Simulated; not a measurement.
**NbC: stress in a strained cell**

NbC is deformed so: zz strain of -2 %. What stress and forces result, by LAPW, PAW and all-electron datasets made for the crystal?

Computed with an electronic-structure code (DFT PBEsol, scalar-relativistic, unless a step's input says otherwise).

## Step 1: The structure to begin with

The structure is cubic, space group Fm-3m (No. 225). The conventional cell has a = 4.400 Å, b = 4.400 Å, c = 4.400 Å, α = 90.00°, β = 90.00°, γ = 90.00°. Nb (site symmetry m-3m) is surrounded by 6 C at 2.20 Å. Around C (site symmetry m-3m) lie 6 Nb at 2.20 Å.

Coordinates:

```xyz
2
Lattice="0.0000 2.2000 2.2000 2.2000 0.0000 2.2000 2.2000 2.2000 0.0000" Properties=species:S:1:pos:R:3 pbc="T T T"
Nb    0.0000    0.0000    0.0000
C     2.2000    2.2000    2.2000
```

Atoms are numbered in the order of the input: Nb1, C2.

## Step 2: After the deformation

Space group Fm-3m before, I4/mmm after.

## Step 3: All-electron LAPW

input.yaml reads:

```yaml
crystal:
  lattice:
    - [0.0, 2.2, 2.156]
    - [2.2, 0.0, 2.156]
    - [2.2, 2.2, 0.0]
  atoms:
    - { symbol: Nb, position: [0.0, 0.0, 0.0] }
    - { symbol: C, position: [0.5, 0.5, 0.5] }
kpoints:
  mp_grid: { grid: [14, 14, 14] }
  band_path:
    path:
      - [0.0, 0.0, 0.0]
      - [0.0, 0.5, 0.5]
      - [0.25, 0.75, 0.5]
      - [0.0, 0.5, 0.0]
      - [0.0, 0.0, 0.0]
      - [0.5, 0.5, 0.0]
      - [0.3801541025, 0.6198458975, 0.0]
      - [-0.3801541025, 0.3801541025, 0.0]
      - [0.0, 0.0, 0.0]
    npoints: 5
scf:
  occupations: { method: fermi_dirac, width: 0.08 }
hamiltonian:
  xc: pbesol
  pseudopotentials: { kind: all_electron, lapw: { basis_error: 0.00025 } }
output:
  forces: true
  stress: true
  eigenvalues: true
```

Launch:

```bash
$ dft run input.yaml --threads 1 --pin off --max-ram 3072MiB --backend cpu --events-out ev --progress --plain --runs-dir out
```

Output, cut to the lines that bear on the results:

```text
LAPW: plane waves up to 9.699 Å⁻¹, error target 2.5e-4 eV per atom; small_component_spin mean_spin; C in spheres of 0.954 Å, 6 of its electrons in bands, Dirac shells []; Nb in spheres of 1.202 Å, 31 of its electrons in bands, Dirac shells []
[...]
Pseudopotentials: kind: all_electron
Pseudopotential: Nb, LAPW, valence charge 31, Koelling and Harmon's equation, gaussian nucleus
Pseudopotential: C, LAPW, valence charge 6, Koelling and Harmon's equation, gaussian nucleus
Functional definition: PBEsol
[...]
Crystal: 2 atoms, lattice volume = 20.870 Å³
Basis set: ecut = 358.44366569377837 eV, 331 PW (Γ), exchange–correlation at level 2
Bands: 23, of which v1, the nominal top of the filled ones, is band 19 counted from 1 (18 counted from 0)
Symmetry: 16 space group operations
Space group: I4/mmm (ITA 139), of the structure as read, at distance tolerance 2.8e-5 Å
k-points: 244 of 2744
[...]
SCF iter   1: F=—  HF=-104926.255917 eV  |F-HF|=—  |Δ(HF+E_count)|=         —  Δρ=1.85e-1  dr2=9.07e0  ethr=2.45e-2  ⟨swp⟩=2.0  Hψ=35924  notcnv=0
[...]
the basis was enlarged: its passes take 231.8 KiB over the memory plan, 1 of 1 planned eigensolver slots
[...]
SCF iter  10: F=-104922.696996 eV  HF=-104922.696996 eV  |F-HF|=1.98e-9  |Δ(HF+E_count)|=   3.99e-8  Δρ=4.25e-6  dr2=3.60e-9  ethr=3.35e-10  ⟨swp⟩=2.0  Hψ=18269  notcnv=0
[...]
NSCF: frozen V_eff on 41 k-points
SCF converged after 10 iterations
Free energy (F): -104922.696996 eV
[...]
E sigma→0 (E₀):  -104922.690227 eV
Entropy (-TS):   -0.013537 eV (-6.768 meV/atom)
Fermi energy:    22.099465 eV
[...]
--- Forces (eV/Å), atoms counted from 1 ---
  atom   1  Nb     0.00000000     0.00000000    -0.00000000
  atom   2  C      0.00000000    -0.00000000     0.00000000
[...]
--- Stress (GPa, compression-positive) ---
       14.489019       0.000000       0.000000
        0.000000      14.489019       0.000000
        0.000000       0.000000      29.956658
  P = ⅓ Tr σ = 19.6449 GPa (196.449 kbar)
--- Band table (eV; the first three rows and the last of 244) ---
[...]
```

Wall time 44 s (1 thread of Intel Xeon Platinum 8488C (Sapphire Rapids), shared host); peak memory 0.89 GiB.

In short: pressure 19.64 GPa; no gap.

## Step 4: PAW on the default files

input.yaml reads:

```yaml
crystal:
  lattice:
    - [0.0, 2.2, 2.156]
    - [2.2, 0.0, 2.156]
    - [2.2, 2.2, 0.0]
  atoms:
    - { symbol: Nb, position: [0.0, 0.0, 0.0] }
    - { symbol: C, position: [0.5, 0.5, 0.5] }
kpoints:
  mp_grid: { grid: [14, 14, 14] }
scf:
  occupations: { method: fermi_dirac, width: 0.08 }
hamiltonian:
  xc: pbesol
  pseudopotentials: { kind: paw }
output:
  forces: true
  stress: true
  eigenvalues: true
  efg: { contact_densities: true }
```

Launch:

```bash
$ dft run input.yaml --threads 1 --pin off --max-ram 3072MiB --backend cpu --events-out ev --progress --plain --runs-dir out
```

Output, cut to the lines that bear on the results:

```text
Nb: output.efg is read without spin–orbit coupling, which moves field gradients at and beside such atoms by some per cent and up to a factor of two; PAW files take it under magnetization.noncollinear and magnetization.spin_orbit
[...]
Pseudopotentials: kind: paw
Pseudopotential: Nb, paw, valence charge 13, recommended cutoff 420 eV (normal)
Pseudopotential: C, paw, valence charge 4, recommended cutoff 420 eV (normal)
[... 1 set-up line as earlier in the session ...]
[...]
Crystal: 2 atoms, lattice volume = 20.870 Å³
Basis set: ecut = 420 eV, 411 PW (Γ), exchange–correlation on 48×48×48 points (8 copies of the dense FFT grid, shifted against one another)
Bands: 13, of which v1, the nominal top of the filled ones, is band 9 counted from 1 (8 counted from 0)
[... 2 set-up lines as earlier in the session ...]
k-points: 244 of 2744
[...]
  atom   1  Nb    -0.00000000     0.00000000    -0.00000000
  atom   2  C      0.00000000     0.00000000     0.00000000
[...]
--- Stress (GPa, compression-positive) ---
       14.545866       0.000000       0.000000
        0.000000      14.545866       0.000000
        0.000000       0.000000      30.024468
  P = ⅓ Tr σ = 19.7054 GPa (197.054 kbar)
--- PAW observables at the nuclei: V_zz in 10²¹ V/m², potentials from the cell's mean, atoms counted from 1 ---
  atom   1  Nb V_zz =    -3.983844   η = 0.0000   by run symmetry: allowed
            electrostatic potential = -6146.261344 V   contact ρ = 540034.518150 e/Å³
  atom   2  C  V_zz =    -0.301571   η = 0.0000   by run symmetry: allowed
            electrostatic potential = -427.966305 V   contact ρ = 862.213494 e/Å³
--- Band table (eV; the first three rows and the last of 244) ---
  k-point 0: bands = ["-35.3693", "-11.0666", "-11.0623", "-11.0623", "6.3610", "18.5892", "18.5892", "18.8266", "19.8064", "19.8064", "19.9507", "20.4094", "20.6320", "28.5714", "29.9820", "43.2394", "43.7467"]
[...]
```

Wall time 5 s (1 thread of Intel Xeon Platinum 8488C (Sapphire Rapids), shared host); peak memory 0.45 GiB.

Result: pressure 19.71 GPa; no gap; Vzz Nb1 -3.98 (η = 0.00), C2 -0.30 (η = 0.00) (10²¹ V/m²).

## Step 5: Datasets made for this crystal

input.yaml: that of step 4 with these lines changed.

```diff
@@ -14,3 +14,3 @@
   xc: pbesol
-  pseudopotentials: { kind: paw }
+  pseudopotentials: { kind: all_electron, datasets: crystal }
 output:
```

Launch:

```bash
$ dft run input.yaml --threads 1 --pin off --max-ram 3072MiB --backend cpu --events-out ev --progress --plain --runs-dir out
```

Output, cut to the lines that bear on the results:

```text
[...]
band count auto-derived: 15 (N_el = 17.0; filled up to band 9; 13 by the electrons, moments and atoms)
Nb: output.efg is read without spin–orbit coupling, which moves field gradients at and beside such atoms by some per cent and up to a factor of two; PAW files take it under magnetization.noncollinear and magnetization.spin_orbit
[...]
[... 1 set-up line as earlier in the session ...]
Pseudopotential: Nb, paw, valence charge 13, recommended cutoff 340 eV (normal), Koelling and Harmon's equation, gaussian nucleus
Pseudopotential: C, paw, valence charge 4, recommended cutoff 340 eV (normal), Koelling and Harmon's equation, gaussian nucleus
[... 1 set-up line as earlier in the session ...]
[...]
Crystal: 2 atoms, lattice volume = 20.870 Å³
Basis set: ecut = 340 eV, 299 PW (Γ), exchange–correlation on 40×40×40 points (8 copies of the dense FFT grid, shifted against one another)
[...]
--- Forces (eV/Å), atoms counted from 1 ---
  atom   1  Nb    -0.00000000     0.00000000     0.00000000
  atom   2  C      0.00000000     0.00000000    -0.00000000
[...]
--- Stress (GPa, compression-positive) ---
       14.491251       0.000000       0.000000
        0.000000      14.491251      -0.000000
        0.000000       0.000000      29.958801
  P = ⅓ Tr σ = 19.6471 GPa (196.471 kbar)
--- PAW observables at the nuclei: V_zz in 10²¹ V/m², potentials from the cell's mean, atoms counted from 1 ---
  atom   1  Nb V_zz =    -4.102076   η = 0.0000   by run symmetry: allowed
            electrostatic potential = -6144.398265 V   contact ρ = 540089.369539 e/Å³
  atom   2  C  V_zz =    -0.303755   η = 0.0000   by run symmetry: allowed
            electrostatic potential = -427.169927 V   contact ρ = 862.361577 e/Å³
--- Band table (eV; the first three rows and the last of 244) ---
  k-point 0: bands = ["-33.4254", "-9.1179", "-9.1138", "-9.1138", "8.3061", "20.5337", "20.5337", "20.7713", "21.7504", "21.7504", "21.8946", "22.3517", "22.5741", "30.5325"]
[...]
```

Run time: 16 s. Hardware: 1 thread of Intel Xeon Platinum 8488C (Sapphire Rapids), shared host; peak memory 0.63 GiB.

Result: pressure 19.65 GPa; no gap; Vzz Nb1 -4.10 (η = 0.00), C2 -0.30 (η = 0.00) (10²¹ V/m²).

## Step 6: Stress and forces compared

Stress (GPa, compression positive):

```csv
method,xx,yy,zz,yz,xz,xy
LAPW,14.49,14.49,29.96,0.00,0.00,0.00
PAW,14.55,14.55,30.02,0.00,0.00,0.00
crystal datasets,14.49,14.49,29.96,0.00,0.00,0.00
```

| method | pressure (GPa) | Vzz Nb1 (10²¹ V/m²) | Vzz C2 (10²¹ V/m²) | SCF cycles, all passes |
| --- | --- | --- | --- | --- |
| LAPW | 19.64 | – | – | 10 |
| PAW | 19.71 | -3.98 | -0.30 | 6 |
| crystal datasets | 19.65 | -4.10 | -0.30 | 8 |

## Step 7: What came out

```
                                 quantity                                              value
                                 pressure  LAPW 19.64, PAW 19.71, crystal datasets 19.65 GPa
largest shear or deviatoric stress (LAPW)                                          10.31 GPa
```

What this shows: The largest part of the stress beyond the pressure is 10.31 GPa in size, in the zz component; the atoms are carried along and not relaxed. No run of the undeformed cell stands beside it, so the pressure holds what the given cell had before the change. PAW: stress within 0.07 GPa of LAPW. Crystal datasets: stress within 0.01 GPa of LAPW.
